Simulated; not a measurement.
# LiBi4Se3: the cost of one run

Program: an electronic-structure code. Level of theory: DFT PBE+D3(BJ), scalar-relativistic, plane waves, PAW. These are calculated values, not measurements.

2 further runs of the same task are left out: 2 set aside as unsound or not needed.

### Step 1. The starting structure

It takes space group R-3m (No. 166, trigonal). Conventional cell: a = 4.270 Å, b = 4.270 Å, c = 39.595 Å, α = 90.00°, β = 90.00°, γ = 120.00°. Bi (site symmetry 3m) is surrounded by 3 Bi at 3.03 Å and 3 Se at 3.41 Å. Bi (site symmetry 3m) has 6 Se at 2.90 to 3.07 Å as nearest neighbours. Se (site symmetry 3m) has 6 Bi at 2.90 to 3.41 Å as nearest neighbours. Se (site symmetry -3m) is surrounded by 6 Bi at 3.07 Å.

As a file:

```
CELL_PARAMETERS angstrom
2.13480 1.23253 13.19830
-2.13480 1.23253 13.19830
0.00000 -2.46506 13.19830
ATOMIC_POSITIONS crystal
Bi 0.14441 0.14441 0.14441
Bi 0.85559 0.85559 0.85559
Bi 0.28712 0.28712 0.28712
Bi 0.71288 0.71288 0.71288
Se 0.41812 0.41812 0.41812
Se 0.58188 0.58188 0.58188
Se 0.00000 0.00000 0.00000
```

It is the result of an earlier relaxation at this level (volume 29.77 Å³/atom; gap on the mesh: none (metal)).

Its energy, with the smearing taken to zero, is -65998.2178 eV for the 7-atom cell on a 12×12×12 mesh; differences below count from it.

### Step 2. Next: 1 Li put on empty site 1 in one host cell


The cell holds 4 Bi, 3 Se, 1 Li: a = 13.427 Å, b = 13.427 Å, c = 13.427 Å, α = 18.30°, β = 18.30°, γ = 18.30°.

### Step 3. Quick check of gap, pressure and forces

File input.yaml:

```yaml
crystal:
  lattice:
    - [2.1348047705, 1.2325301089, 13.1982991632]
    - [-2.1348047705, 1.2325301089, 13.1982991632]
    - [0.0, -2.4650602179, 13.1982991632]
  atoms:
    - { symbol: Bi, position: [0.1444119428, 0.1444119428, 0.1444119428] }
    - { symbol: Bi, position: [0.8555880572, 0.8555880572, 0.8555880572] }
    - { symbol: Bi, position: [0.2871243029, 0.2871243029, 0.2871243029] }
    - { symbol: Bi, position: [0.7128756971, 0.7128756971, 0.7128756971] }
    - { symbol: Se, position: [0.4181221966, 0.4181221966, 0.4181221966] }
    - { symbol: Se, position: [0.5818778034, 0.5818778034, 0.5818778034] }
    - { symbol: Se, position: [0.0, 0.0, 0.0] }
    - { symbol: Li, position: [0.9236111111, 0.9236111111, 0.9236111111] }
basis:
  ecutwfc: 420
kpoints:
  mp_grid: { grid: [6, 6, 6] }
hamiltonian:
  xc: pbe
  dispersion: d3bj
scf:
  occupations: { method: gaussian, width: 0.1 }
output:
  forces: true
  stress: true
  eigenvalues: true
```

Started as:

```sh
$ dft run input.yaml --threads 2 --pin off --max-ram 5120MiB --backend cpu --events-out ev --progress --plain --runs-dir out
```

What time and memory should one allow on 2 threads of Arm Neoverse V1, shared host?

About 20 s, with a peak of 0.66 GiB.
